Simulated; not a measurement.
# Sr2CuO3: magnetic states, part 2 of 2

Aim: for Sr2CuO3, compare magnetic states; the runs are relaxing cell and atoms and single point.

DFT LDA, scalar-relativistic, plane waves, PAW, and further levels as typed in the inputs.

## (3) Single point: PBE+U (U: Cu 8 eV)

It takes the final geometry of step 2.

The input, input.yaml:

```yaml
crystal:
  lattice:
    - [3.4437632276, -5.1881e-06, 1.02444e-05]
    - [-1.16069e-05, 7.7166021451, 0.0003534267]
    - [1.7218973169, 1.9294348418, 6.1747710317]
  atoms:
    - { symbol: Sr, position: [0.3529391098, 0.4264758758, 0.2941279766] }
    - { symbol: Sr, position: [0.3529391098, 0.9264758758, 0.2941279766] }
    - { symbol: Sr, position: [0.6470608902, 0.0735241242, 0.7058720234] }
    - { symbol: Sr, position: [0.6470608902, 0.5735241242, 0.7058720234] }
    - { symbol: Cu, position: [0.0, 0.25, 0.0], spin: 1.0 }
    - { symbol: Cu, position: [0.0, 0.75, 0.0], spin: -1.0 }
    - { symbol: O, position: [0.1545546609, 0.3273271004, 0.6908885383] }
    - { symbol: O, position: [0.1545546609, 0.8273271004, 0.6908885383] }
    - { symbol: O, position: [0.8454453391, 0.1726728996, 0.3091114617] }
    - { symbol: O, position: [0.8454453391, 0.6726728996, 0.3091114617] }
    - { symbol: O, position: [0.0, 0.0, 0.0] }
    - { symbol: O, position: [0.0, 0.5, 0.0] }
magnetization:
  spin_polarized: true
scf:
  occupations: { method: gaussian, width: 0.02 }
output:
  forces: true
  stress: true
  populations: true
hamiltonian:
  hubbard: { sites: [{ species: Cu, l: d, u_eff: 8.0 }] }
  xc: pbe
kpoints:
  mp_grid: { grid: [8, 4, 4] }
```

Started as:

```bash
$ dft run input.yaml --threads 8 --pin off --max-ram 16384MiB --backend cpu --events-out ev --progress --plain --runs-dir out
```

Output, cut to the lines that bear on the results:

```text
Warning: 2 symmetry operations that the atoms keep within the bar at which the run's group was sought (crystal.symmetry.tolerance 1.0e-5, or twice it) were not taken beside the 2 unitary ones that the detection took (of a slab, those that keep its plane). If the more symmetric cell is [...]
Warning: RAYON_NUM_THREADS=8 ignored (pool sized by the plan → 8); use --threads N
Sr: projections on atomic orbitals take those of the free atom [Ar 3d10] 4s2 4p6 5s2, of charge +0.00 (hamiltonian.pseudopotentials.projection_atoms); the dataset's partial waves leave at most 2.8e-6 of an orbital's norm unspanned inside its sphere
Cu: projections on atomic orbitals take those of the free atom [Ne] 3s2 3p6 3d10 4s1, of charge +0.00 (hamiltonian.pseudopotentials.projection_atoms); the dataset's partial waves leave at most 2.0e-6 of an orbital's norm unspanned inside its sphere
[...]
  atom   3  Sr     0.00006954     0.00095567    -0.11597900
  atom   4  Sr     0.00006954     0.00095567    -0.11597900
  atom   5  Cu     0.00000000     0.00000000     0.00000000
  atom   6  Cu     0.00000000     0.00000000     0.00000000
  atom   7  O     -0.00001573    -0.00171278    -0.76496640
  atom   8  O     -0.00001573    -0.00171278    -0.76496640
[...]
--- Stress (GPa, compression-positive) ---
        7.581211       0.000168      -0.000269
        0.000168      12.464425      -0.002082
       -0.000269      -0.002083      14.810789
  P = ⅓ Tr σ = 11.6188 GPa (116.188 kbar)
--- Band table (eV; the first three rows and the last of 136) ---
[...]
Occupation matrices written to <dir>
--- Löwdin populations: 12 sites ---
  site symbol       q [e]    m [muB]
     0     Sr      8.3211     0.0023
     1     Sr      8.3211    -0.0023
     2     Sr      8.3211     0.0023
     3     Sr      8.3211    -0.0023
     4     Cu     18.0878     0.4022
     5     Cu     18.0878    -0.4022
     6      O      7.2112     0.0931
     7      O      7.2112    -0.0931
     8      O      7.2112     0.0931
     9      O      7.2112    -0.0931
    10      O      7.1431     0.0000
    11      O      7.1431     0.0000
  spilling = 0.012360 (of n_electrons = 114.000000)
```

Wall time 19 s (8 threads of Arm Neoverse V2, shared host); peak memory 1.7 GiB.

By site:

```
atom  moment in the atom's sphere (μB)  Löwdin electrons
 Sr1                              0.00              8.32
 Sr2                              0.00              8.32
 Sr3                              0.00              8.32
 Sr4                              0.00              8.32
 Cu5                              0.46             18.09
 Cu6                             -0.46             18.09
  O7                              0.07              7.21
  O8                             -0.07              7.21
  O9                              0.07              7.21
 O10                             -0.07              7.21
 O11                              0.00              7.14
 O12                              0.00              7.14
```

The Löwdin counts miss 1.41 of the 114 electrons, which the atomic orbitals do not span, so they are no charges.

## (4) Single point: total moment held at 2 μB

It takes the final geometry of step 2: starting moments are set anew.

input.yaml, as its differences from that of step 3:

```diff
@@ -11,3 +11,3 @@
     - { symbol: Cu, position: [0.0, 0.25, 0.0], spin: 1.0 }
-    - { symbol: Cu, position: [0.0, 0.75, 0.0], spin: -1.0 }
+    - { symbol: Cu, position: [0.0, 0.75, 0.0], spin: 1.0 }
     - { symbol: O, position: [0.1545546609, 0.3273271004, 0.6908885383] }
@@ -20,2 +20,4 @@
   spin_polarized: true
+  initial_magnetization: 2
+  spin_locking: { lock_magnetization: hard }
 scf:
```

Started as:

```bash
$ dft run input.yaml --threads 8 --pin off --max-ram 16384MiB --backend cpu --events-out ev --progress --plain --runs-dir out
```

Output, cut to the lines that bear on the results:

```text
Warning: 4 symmetry operations that the atoms keep within the bar at which the run's group was sought (crystal.symmetry.tolerance 1.0e-5, or twice it) were not taken beside the 4 unitary ones that the detection took (of a slab, those that keep its plane). If the more symmetric cell is [...]
Warning: output.stress: scf.convergence.dr2_threshold = 1e-7 eV (the SCF's general default) is looser than the 1.2e-9 eV advised for a printed stress (1e-10 eV for each atom of the cell: 12). What an SCF threshold leaves in a stress goes as its square root, and in the free energy as the [...]
Warning: RAYON_NUM_THREADS=8 ignored (pool sized by the plan → 8); use --threads N
Sr: projections on atomic orbitals take those of the free atom [Ar 3d10] 4s2 4p6 5s2, of charge +0.00 (hamiltonian.pseudopotentials.projection_atoms); the dataset's partial waves leave at most 2.8e-6 of an orbital's norm unspanned inside its sphere
Cu: projections on atomic orbitals take those of the free atom [Ne] 3s2 3p6 3d10 4s1, of charge +0.00 (hamiltonian.pseudopotentials.projection_atoms); the dataset's partial waves leave at most 2.0e-6 of an orbital's norm unspanned inside its sphere
[...]
--- Forces (eV/Å), atoms counted from 1 ---
  atom   1  Sr    -0.00007833    -0.00119719     0.22025353
  atom   2  Sr    -0.00007833    -0.00119719     0.22025353
  atom   3  Sr     0.00007833     0.00119719    -0.22025353
  atom   4  Sr     0.00007833     0.00119719    -0.22025353
  atom   5  Cu     0.00000000     0.00000000     0.00000000
  atom   6  Cu     0.00000000     0.00000000     0.00000000
  atom   7  O     -0.00000825    -0.00199483    -0.88155223
  atom   8  O     -0.00000825    -0.00199483    -0.88155223
[...]
--- Stress (GPa, compression-positive) ---
        7.732283       0.000158      -0.000296
        0.000158      12.415377      -0.002172
       -0.000296      -0.002172      16.455998
  P = ⅓ Tr σ = 12.2012 GPa (122.012 kbar)
--- Band table (eV; the first three rows and the last of 136) ---
[...]
Occupation matrices written to <dir>
--- Löwdin populations: 12 sites ---
  site symbol       q [e]    m [muB]
     0     Sr      8.3246     0.0006
     1     Sr      8.3246     0.0006
     2     Sr      8.3246     0.0006
     3     Sr      8.3246     0.0006
     4     Cu     18.0037     0.5458
     5     Cu     18.0037     0.5458
     6      O      7.2266     0.1243
     7      O      7.2266     0.1243
     8      O      7.2266     0.1243
     9      O      7.2266     0.1243
    10      O      7.1730     0.1997
    11      O      7.1730     0.1997
  spilling = 0.012645 (of n_electrons = 114.000000)
```

Wall time 23 s (8 threads of Arm Neoverse V2, shared host); peak memory 1.7 GiB.

Per atom:

```
atom  moment in the atom's sphere (μB)  Löwdin electrons
 Sr1                              0.00              8.32
 Sr2                              0.00              8.32
 Sr3                              0.00              8.32
 Sr4                              0.00              8.32
 Cu5                              0.60             18.00
 Cu6                              0.60             18.00
  O7                              0.09              7.23
  O8                              0.09              7.23
  O9                              0.09              7.23
 O10                              0.09              7.23
 O11                              0.16              7.17
 O12                              0.16              7.17
```

The Löwdin counts miss 1.44 of the 114 electrons, which the atomic orbitals do not span, so they are no charges.

## (5) The runs side by side

What follows sums up all 2 parts.

| step | level | volume (Å³/atom) | pressure (GPa) | energy above the lowest (meV/atom) | gap on the mesh (eV) | moment (μB/cell) | largest site moment (μB) | time |
| --- | --- | --- | --- | --- | --- | --- | --- | --- |
| 2 | LDA | 13.67 | 0.0 | n/a | 0.15 | 0.00 | 0.21 | 76 s |
| 3 | PBE+U (U: Cu 8 eV) | 13.67 | 11.6 | 0.0 | 1.53 | 0.00 | 0.46 | 19 s |
| 4 | PBE+U (U: Cu 8 eV) | 13.67 | 12.2 | 37.3 | 0.00 | 2.00 | 0.60 | 23 s |

Energies compare only among runs of one formula, size, charge, level and basis; each such set counts from its lowest member.

| quantity | value |
| --- | --- |
| relaxed cell, step 2 | a = 3.444 Å, b = 3.858 Å, c = 12.349 Å, α = 90.00°, β = 90.00°, γ = 90.00° |

Among the states tried with PBE+U (U: Cu 8 eV), step 3 (moments +−) is lowest, 37.3 meV/atom under the next distinct state, step 4; cells and meshes that differ add noise of their own. Other magnetic orders or occupations could lie lower; they were not searched in full.
